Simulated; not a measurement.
# SrFe2As2: magnetic states, part 2 of 2

Aim: for SrFe2As2, compare magnetic states.

DFT LDA, scalar-relativistic, plane waves, PAW. Earlier steps stand in the parts before.

## Step 3: Single point: moments +−−+

input.yaml reads:

```yaml
crystal:
  lattice:
    - [5.53, 0.0, 0.0]
    - [0.0, 5.465, 0.0]
    - [0.0, 2.7325, 6.1065]
  atoms:
    - { symbol: Sr, position: [0.0, 0.0, 0.0] }
    - { symbol: Sr, position: [0.5, 0.5, 0.0] }
    - { symbol: Fe, position: [0.25, 0.0, 0.5], spin: 2.0 }
    - { symbol: Fe, position: [0.75, 0.5, 0.5], spin: -2.0 }
    - { symbol: Fe, position: [0.75, 0.0, 0.5], spin: -2.0 }
    - { symbol: Fe, position: [0.25, 0.5, 0.5], spin: 2.0 }
    - { symbol: As, position: [0.0, 0.6388, 0.7224] }
    - { symbol: As, position: [0.5, 0.1388, 0.7224] }
    - { symbol: As, position: [0.0, 0.3612, 0.2776] }
    - { symbol: As, position: [0.5, 0.8612, 0.2776] }
magnetization:
  spin_polarized: true
scf:
  occupations: { method: gaussian, width: 0.05 }
output:
  forces: true
  stress: true
  populations: true
hamiltonian:
  xc: lda
kpoints:
  mp_grid: { grid: [8, 8, 6] }
```

Command:

```console
$ dft run input.yaml --threads 4 --pin off --max-ram 8192MiB --backend cpu --events-out ev --progress --plain --runs-dir out
```

What it wrote:

```text
Warning: crystal.symmetry: narrowed to the stabiliser of the k-point mesh — unitary ops 8 → 4; excluded 4 operations that carry a point of the 8×8×6 mesh (shift [0, 0, 0]) off the mesh (the run samples exactly the mesh kpoints.mp_grid names, as under crystal.symmetry.detect: false, and its converged state has the mesh's symmetry, not the crystal's; ε∞, the Born charges and the force constants of a linear response (`dielectric:` by the response, `phonons.method: dfpt`) are averaged over those of the crystal's operations that the state keeps within a tolerance, where `mesh_tensors`, `unaveraged_element` or `gamma_mean_max_change_ev_ang2` stands beside them; a row that `dielectric.field_direction` solves alone is averaged likewise, with nothing beside; a Γ-centred mesh of equal divisions is mapped onto itself by every operation and keeps the whole group, as does a half-shifted one under kpoints.further_shifts: images)
Warning: RAYON_NUM_THREADS=4 ignored (pool sized by the plan → 4); use --threads N
Engine: dft, x86_64-unknown-linux-gnu
Pseudopotentials: kind: paw
Pseudopotential: Sr, paw, valence charge 10, recommended cutoff 420 eV (normal), Sr.paw
Pseudopotential: Fe, paw, valence charge 16, recommended cutoff 420 eV (normal), Fe.paw
Pseudopotential: As, paw, valence charge 15, recommended cutoff 420 eV (normal), As.paw
Functional definition: SPW92
  exchange = slater_x
  correlation = pw_c
Crystal: 10 atoms, lattice volume = 184.547 Å³
Basis set: ecut = 420 eV, 3611 PW (Γ)
Bands: 92, of which v1, the nominal top of the filled ones, is band 72 counted from 1 (71 counted from 0)
Symmetry: 4 space group operations
k-points: 130 of 384
Non-local potential: Sr, projectors of the file, l = 0: 3, l = 1: 2, l = 2: 2
Non-local potential: Fe, projectors of the file, l = 0: 3, l = 1: 2, l = 2: 3, l = 3: 1
Non-local potential: As, projectors of the file, l = 0: 2, l = 1: 2, l = 2: 3, l = 3: 1
PAW form: soft (Blöchl's): semilocal exchange-correlation on the pseudo side does not see the compensation charge
PAW frozen core: Sr, regenerated for the run's functional, and the local potential with it (the file was generated under x = pbe(κ = 0.804, μ = 0.2195149727645171), c = pbe(β = 0.06672455060314922))
PAW frozen core: Fe, regenerated for the run's functional, and the local potential with it (the file was generated under x = pbe(κ = 0.804, μ = 0.2195149727645171), c = pbe(β = 0.06672455060314922))
PAW frozen core: As, regenerated for the run's functional, and the local potential with it (the file was generated under x = pbe(κ = 0.804, μ = 0.2195149727645171), c = pbe(β = 0.06672455060314922))
PAW one-centre angular grid: Sr, 110 points (default); XC on 64 Gauss nodes
PAW one-centre angular grid: Fe, 590 points (default); XC on 64 Gauss nodes
PAW one-centre angular grid: As, 590 points (default); XC on 64 Gauss nodes
Initial density: superposition of atomic densities (chi_scale 0.1, normalization cell, long waves kept (reshape's long-wave potential 0.02 eV rms))
Starting moments: Σ|m| = 8 μB on 4 of 10 sites
Initial wavefunctions: pseudopotential atomic-orbital guess
Functional: x = slater, c = lda
iter 1 solved again at ethr=3.05e-3 eV; its pass at ethr=3.10e-3 eV (dr2=4.40e0 eV) is discarded
SCF iter   1: F=—  HF=-43666.186832 eV  |F-HF|=—  |Δ(HF+E_count)|=         —  Δρ=2.42e-2 (↑2.42e-2 ↓2.42e-2)  dr2=4.62e0  dr2_m=1.10e-1  M=0.000 μB ∫|m|=7.943 μB  β_m=0.30  ethr=3.05e-3  ⟨swp⟩=2.3  Hψ=62474  notcnv=0
Mixer restart at iter 1: flushing history
preconditioner: auto → Kerker (q_TF=auto, 2.618 Å⁻¹)  [metal: Δε(μ)=0.005 eV  Ē_g=9.258 eV  σ=0.050 eV  W_gap=0.06  n_scr=62 (ndim 8)  ℏωp=22.5 eV  f_vac=0.000  D(μ)=8.44/eV (n_scr^D=74)]
spin=Collinear: Kerker preconditioning applied to the charge; magnetization (m = ρ↑ − ρ↓) channel mixes plain (no charge-response kernel on spin).
SCF iter   2: F=—  HF=-43666.067596 eV  |F-HF|=—  |Δ(HF+E_count)|=   1.19e-1  Δρ=1.58e-2 (↑1.58e-2 ↓1.58e-2)  dr2=2.29e0  dr2_m=5.40e-2  M=0.000 μB ∫|m|=7.875 μB  β_m=0.48  ethr=3.05e-3  ⟨swp⟩=2.8  Hψ=15278  notcnv=0  defer=8
SCF iter   3: F=—  HF=-43668.153936 eV  |F-HF|=—  |Δ(HF+E_count)|=    2.09e0  Δρ=1.41e-2 (↑1.41e-2 ↓1.41e-2)  dr2=1.32e0  dr2_m=1.70e-1  M=0.000 μB ∫|m|=7.186 μB  β_m=0.74  ethr=1.59e-3  ⟨swp⟩=3.0  Hψ=19096  notcnv=0  defer=92
SCF iter   4: F=—  HF=-43669.049287 eV  |F-HF|=—  |Δ(HF+E_count)|=   8.95e-1  Δρ=1.38e-2 (↑1.38e-2 ↓1.38e-2)  dr2=1.45e0  dr2_m=1.58e-1  M=0.000 μB ∫|m|=6.535 μB  β_m=0.28  ethr=9.17e-4  ⟨swp⟩=2.1  Hψ=15003  notcnv=0  defer=1513
SCF iter   5: F=—  HF=-43669.144259 eV  |F-HF|=—  |Δ(HF+E_count)|=   9.50e-2  Δρ=6.01e-3 (↑6.01e-3 ↓6.01e-3)  dr2=2.20e-1  dr2_m=1.22e-2  M=0.000 μB ∫|m|=6.384 μB  β_m=0.53  ethr=9.17e-4  ⟨swp⟩=2.1  Hψ=15084  notcnv=0  defer=1513
SCF iter   6: F=—  HF=-43669.164802 eV  |F-HF|=—  |Δ(HF+E_count)|=   2.05e-2  Δρ=3.28e-3 (↑3.28e-3 ↓3.28e-3)  dr2=5.17e-2  dr2_m=8.87e-3  M=0.000 μB ∫|m|=6.009 μB  β_m=0.77  ethr=1.52e-4  ⟨swp⟩=3.3  Hψ=24435  notcnv=0  defer=1523
SCF iter   7: F=—  HF=-43669.160440 eV  |F-HF|=—  |Δ(HF+E_count)|=   4.36e-3  Δρ=2.13e-3 (↑2.13e-3 ↓2.13e-3)  dr2=3.91e-2  dr2_m=1.96e-3  M=0.000 μB ∫|m|=6.265 μB  β_m=0.70  ethr=3.59e-5  ⟨swp⟩=2.0  Hψ=21760  notcnv=0  defer=1523
SCF iter   8: F=—  HF=-43669.153723 eV  |F-HF|=—  |Δ(HF+E_count)|=   6.72e-3  Δρ=1.18e-3 (↑1.18e-3 ↓1.18e-3)  dr2=9.24e-4  dr2_m=2.31e-3  M=0.000 μB ∫|m|=6.295 μB  β_m=0.85  ethr=2.71e-5  ⟨swp⟩=2.0  Hψ=14972  notcnv=0  defer=1523
SCF iter   9: F=—  HF=-43669.153824 eV  |F-HF|=—  |Δ(HF+E_count)|=   1.00e-4  Δρ=3.64e-4 (↑3.64e-4 ↓3.64e-4)  dr2=6.02e-5  dr2_m=2.10e-4  M=0.000 μB ∫|m|=6.372 μB  β_m=0.88  ethr=6.41e-7  ⟨swp⟩=2.0  Hψ=15300  notcnv=0  defer=1523
SCF iter  10: F=—  HF=-43669.153803 eV  |F-HF|=—  |Δ(HF+E_count)|=   2.03e-5  Δρ=3.11e-5 (↑3.11e-5 ↓3.11e-5)  dr2=4.92e-6  dr2_m=5.87e-8  M=0.000 μB ∫|m|=6.393 μB  β_m=0.94  ethr=4.18e-8  ⟨swp⟩=2.0  Hψ=21073  notcnv=0  defer=1523
SCF iter  11: F=—  HF=-43669.153803 eV  |F-HF|=—  |Δ(HF+E_count)|=   5.90e-7  Δρ=1.04e-5 (↑1.04e-5 ↓1.04e-5)  dr2=8.81e-7  dr2_m=2.09e-8  M=0.000 μB ∫|m|=6.393 μB  β_m=0.97  ethr=3.42e-9  ⟨swp⟩=2.7  Hψ=21887  notcnv=0  defer=1523
SCF iter  12: F=—  HF=-43669.153803 eV  |F-HF|=—  |Δ(HF+E_count)|=   5.13e-8  Δρ=5.56e-6 (↑5.56e-6 ↓5.56e-6)  dr2=7.58e-8  dr2_m=4.39e-8  M=0.000 μB ∫|m|=6.393 μB  β_m=0.99  ethr=6.12e-10  ⟨swp⟩=2.9  Hψ=18936  notcnv=0  defer=1523
SCF iter  13: F=-43669.153803 eV  HF=-43669.153803 eV  |F-HF|=8.76e-9  |Δ(HF+E_count)|=   1.63e-8  Δρ=1.62e-6 (↑1.62e-6 ↓1.62e-6)  dr2=1.16e-8  dr2_m=3.08e-9  M=0.000 μB ∫|m|=6.393 μB  ethr=5.27e-11  ⟨swp⟩=9.9  Hψ=53835  notcnv=0
SCF 1 converged in 13 iterations: F = -43669.153803 eV  dr2 = 1.16e-8
SCF converged after 13 iterations
Magnetization: 0.0000 μB (72.0000 up, 72.0000 down)
Absolute magnetization: 6.4024 μB (∫|ρ↑−ρ↓|, with the PAW one-centre terms)
Spin contamination: 2.3392 ħ² per cell (⟨S²⟩ above its minimum at these occupations)
Per-site moments (μB) at R_I (Å): [(-6.356381595948104e-17, 1.3264385426659662), (6.191406023321873e-17, 1.3264385426659662), (1.4174317018117437, 0.9780984605398243), (-1.4174317018117437, 0.9780984605398243), (-1.4174317018117437, 0.9780984605398243), (1.4174317018117437, 0.9780984605398243), (-2.2659893823729304e-16, 0.9780984605398245), (2.0398082136293832e-16, 0.9780984605398245), (3.0560663438787595e-17, 0.9780984605398243), (-1.566478358167845e-18, 0.9780984605398243)]
Free energy (F): -43669.153803 eV
Harris-Foulkes:  -43669.153803 eV  (|F-HF|=8.76e-9)
Internal energy: -43669.149352 eV  (E = F + TS)
E sigma→0 (E₀):  -43669.151577 eV
Entropy (-TS):   -0.004451 eV (-0.445 meV/atom)
Fermi energy:    12.594516 eV
--- Per-component energies (eV) ---
  E_band       = -2113.200610
  E_kinetic    = 2324.571778
  E_local      = -21751.955252  (includes V_loc(G=0)·N_el)
  E_nonlocal   = -1354.081110
  E_hartree    = 10152.608285
  E_xc         = -1131.350791
  E_vxc        = -1253.468382  (∫ρ·V_xc dr)
  E_paw        = -17437.166839  (= ΣΔE_a)
  E_vpaw       = -383.475494  (= ΣTr[D̂ρ^β])
  E_aug_tail   = 0.003285  (compensation charges beyond the density's cutoff)
  E_ewald      = -14482.274043
  E_core_change = 10.495334  (= ΣΔE_core)
  E_smearing   = -0.004451  (= −TS)
  E_closure    = 0.000000  (closes the sum)
  Σ components = -43669.153803   (vs F -43669.153803, Δ=0.00e0)
--- Forces (eV/Å), atoms counted from 1 ---
  atom   1  Sr    -0.00000000     0.00000000     0.00000000
  atom   2  Sr     0.00000000     0.00000000     0.00000000
  atom   3  Fe    -0.00088449     0.00000000     0.00000000
  atom   4  Fe    -0.00088449     0.00000000     0.00000000
  atom   5  Fe     0.00088449     0.00000000     0.00000000
  atom   6  Fe     0.00088449     0.00000000     0.00000000
  atom   7  As    -0.00000000    -0.00004695    -1.16974960
  atom   8  As     0.00000000    -0.00004695    -1.16974960
  atom   9  As    -0.00000000     0.00004695     1.16974960
  atom  10  As     0.00000000     0.00004695     1.16974960
  max |Σ_I F_I| component: 1.08e-19 eV/Å
--- Stress (GPa, compression-positive) ---
       -7.728658       0.000000       0.000000
        0.000000      -8.290431       0.002958
        0.000000       0.002958      -8.142836
  P = ⅓ Tr σ = -8.0540 GPa (-80.540 kbar)
--- Band table (eV; the first three rows and the last of 260) ---
  k-point 0 ↑: bands = ["-74.1441", "-74.1346", "-72.5614", "-72.5513", "-40.7261", "-40.6447", "-40.6342", "-40.6237", "-40.5156", "-40.5051", "-39.1830", "-39.1093", "-39.0981", "-39.0722", "-38.9955", "-38.9841", "-22.9416", "-22.9392", "-22.9377", "-22.9376", "-22.9348", "-22.9334", "-22.9330", "-22.9319", "-22.9301", "-22.9259", "-22.9255", "-22.9234", "-22.9221", "-22.9218", "-22.9217", "-22.9206", "-22.9204", "-22.9131", "-22.9124", "-22.9113", "-22.8463", "-22.7956", "-5.1294", "-5.1236", "-4.9342", "-4.8566", "-4.8522", "-4.8081", "0.0291", "1.4719", "1.7972", "1.9646", "6.8822", "7.2442", "7.3802", "8.7803", "8.8584", "9.1312", "9.2131", "9.2133", "9.4682", "10.0219", "10.0777", "10.0944", "10.5359", "10.5940", "10.7200", "10.8005", "11.3628", "11.5188", "11.6158", "11.7005", "11.7903", "11.8025", "12.1803", "12.6351", "12.9175", "12.9265", "12.9901", "13.2798", "13.4483", "13.7689", "14.7732", "14.9390", "15.0568", "15.2827", "16.0815", "16.9812", "17.1751", "17.2303", "17.4326", "17.6534", "17.7296", "18.1222", "18.1372", "18.4862"]
  k-point 1 ↑: bands = ["-74.1441", "-74.1346", "-72.5614", "-72.5513", "-40.7261", "-40.6447", "-40.6342", "-40.6237", "-40.5156", "-40.5051", "-39.1830", "-39.1093", "-39.0981", "-39.0722", "-38.9955", "-38.9841", "-22.9413", "-22.9392", "-22.9379", "-22.9375", "-22.9352", "-22.9330", "-22.9329", "-22.9319", "-22.9299", "-22.9259", "-22.9256", "-22.9233", "-22.9221", "-22.9218", "-22.9217", "-22.9208", "-22.9206", "-22.9129", "-22.9122", "-22.9114", "-22.8463", "-22.7956", "-5.1288", "-5.1242", "-4.9399", "-4.8565", "-4.8522", "-4.8081", "0.1187", "1.4762", "1.6559", "1.9593", "7.0744", "7.2899", "7.3289", "8.7981", "8.8170", "9.1175", "9.1932", "9.2572", "9.4072", "10.0211", "10.0792", "10.1075", "10.4906", "10.6000", "10.7369", "10.8280", "11.3623", "11.4928", "11.5700", "11.7166", "11.7186", "11.8547", "12.1793", "12.6523", "12.8923", "12.9275", "13.0101", "13.4319", "13.4522", "13.7980", "14.3568", "14.8185", "14.9382", "15.4486", "16.3640", "17.0336", "17.2107", "17.2208", "17.4439", "17.6127", "17.7438", "17.8861", "18.1428", "18.1603"]
  k-point 2 ↑: bands = ["-74.1441", "-74.1346", "-72.5614", "-72.5513", "-40.7261", "-40.6447", "-40.6342", "-40.6237", "-40.5156", "-40.5051", "-39.1830", "-39.1093", "-39.0981", "-39.0722", "-38.9955", "-38.9841", "-22.9407", "-22.9393", "-22.9386", "-22.9375", "-22.9358", "-22.9331", "-22.9324", "-22.9318", "-22.9294", "-22.9259", "-22.9257", "-22.9232", "-22.9221", "-22.9219", "-22.9218", "-22.9212", "-22.9211", "-22.9126", "-22.9118", "-22.9117", "-22.8462", "-22.7956", "-5.1278", "-5.1252", "-4.9512", "-4.8564", "-4.8521", "-4.8082", "0.3583", "1.3215", "1.4844", "1.9494", "7.2351", "7.3901", "7.4908", "8.7173", "8.8236", "9.0819", "9.1556", "9.2763", "9.3505", "10.0186", "10.0725", "10.1308", "10.4983", "10.6091", "10.7887", "10.8328", "11.3669", "11.4429", "11.5076", "11.5883", "11.7491", "11.9798", "12.1771", "12.6846", "12.8774", "12.9138", "13.0552", "13.0962", "13.5917", "13.6479", "13.9679", "14.8822", "14.9247", "15.7582", "16.2990", "17.1194", "17.1689", "17.4297", "17.5013", "17.5991", "17.7859", "18.2095", "18.2642", "18.3649"]
  k-point 129 ↓: bands = ["-74.1394", "-74.1394", "-72.5564", "-72.5564", "-40.6750", "-40.6750", "-40.6381", "-40.6381", "-40.5103", "-40.5103", "-39.1278", "-39.1278", "-39.1053", "-39.1053", "-38.9898", "-38.9898", "-22.9474", "-22.9474", "-22.9383", "-22.9383", "-22.9355", "-22.9355", "-22.9326", "-22.9326", "-22.9253", "-22.9253", "-22.9236", "-22.9236", "-22.9231", "-22.9231", "-22.9213", "-22.9213", "-22.9128", "-22.9128", "-22.9119", "-22.9119", "-22.8171", "-22.8171", "-5.2335", "-5.2335", "-4.8585", "-4.8585", "-4.8175", "-4.8175", "1.2885", "1.2885", "1.4032", "1.4032", "7.3175", "7.3175", "7.7811", "7.7811", "9.0142", "9.0142", "9.4028", "9.4028", "9.5794", "9.5794", "9.6509", "9.6509", "10.8264", "10.8264", "11.0509", "11.0509", "11.4506", "11.4506", "11.6057", "11.6057", "11.8496", "11.8496", "11.9858", "11.9858", "13.2493", "13.2493", "13.3622", "13.3622", "13.7839", "13.7839", "14.6371", "14.6371", "15.4840", "15.4840", "16.1561", "16.1561", "16.5921", "16.5921", "17.3080", "17.3080", "18.0478", "18.0478", "18.3092", "18.3092"]
--- Löwdin populations: 10 sites ---
  site symbol       q [e]    m [muB]
     0     Sr      8.4082    -0.0000
     1     Sr      8.4082    -0.0000
     2     Fe     15.6547     1.4683
     3     Fe     15.6547    -1.4683
     4     Fe     15.6547    -1.4683
     5     Fe     15.6547     1.4683
     6     As     15.7318    -0.0000
     7     As     15.7318    -0.0000
     8     As     15.7318    -0.0000
     9     As     15.7318    -0.0000
  spilling = 0.011373 (of n_electrons = 144.000000)
```

Wall time 63 s (4 threads of Intel Xeon Platinum 8488C (Sapphire Rapids), shared host); peak memory 2.7 GiB.

By site:

```csv
atom,moment in the atom's sphere (μB),Löwdin electrons
Sr1,0.00,8.41
Sr2,0.00,8.41
Fe3,1.42,15.65
Fe4,-1.42,15.65
Fe5,-1.42,15.65
Fe6,1.42,15.65
As7,0.00,15.73
As8,0.00,15.73
As9,0.00,15.73
As10,0.00,15.73
```

The Löwdin counts miss 1.64 of the 144 electrons, which the atomic orbitals do not span, so they are no charges.

## Step 4: Results

This closing draws on all 2 parts.

```
step  volume (Å³/atom)  pressure (GPa)  energy above the lowest (meV/atom)  gap on the mesh (eV)  moment (μB/cell)  largest site moment (μB)  time
   2             18.45            -7.8                                 0.0                  0.00              0.00                      1.50  63 s
   3             18.45            -8.1                                 1.2                  0.00              0.00                      1.42  63 s
```

**Reading.** Other magnetic orders or occupations could lie lower; they were not searched in full.
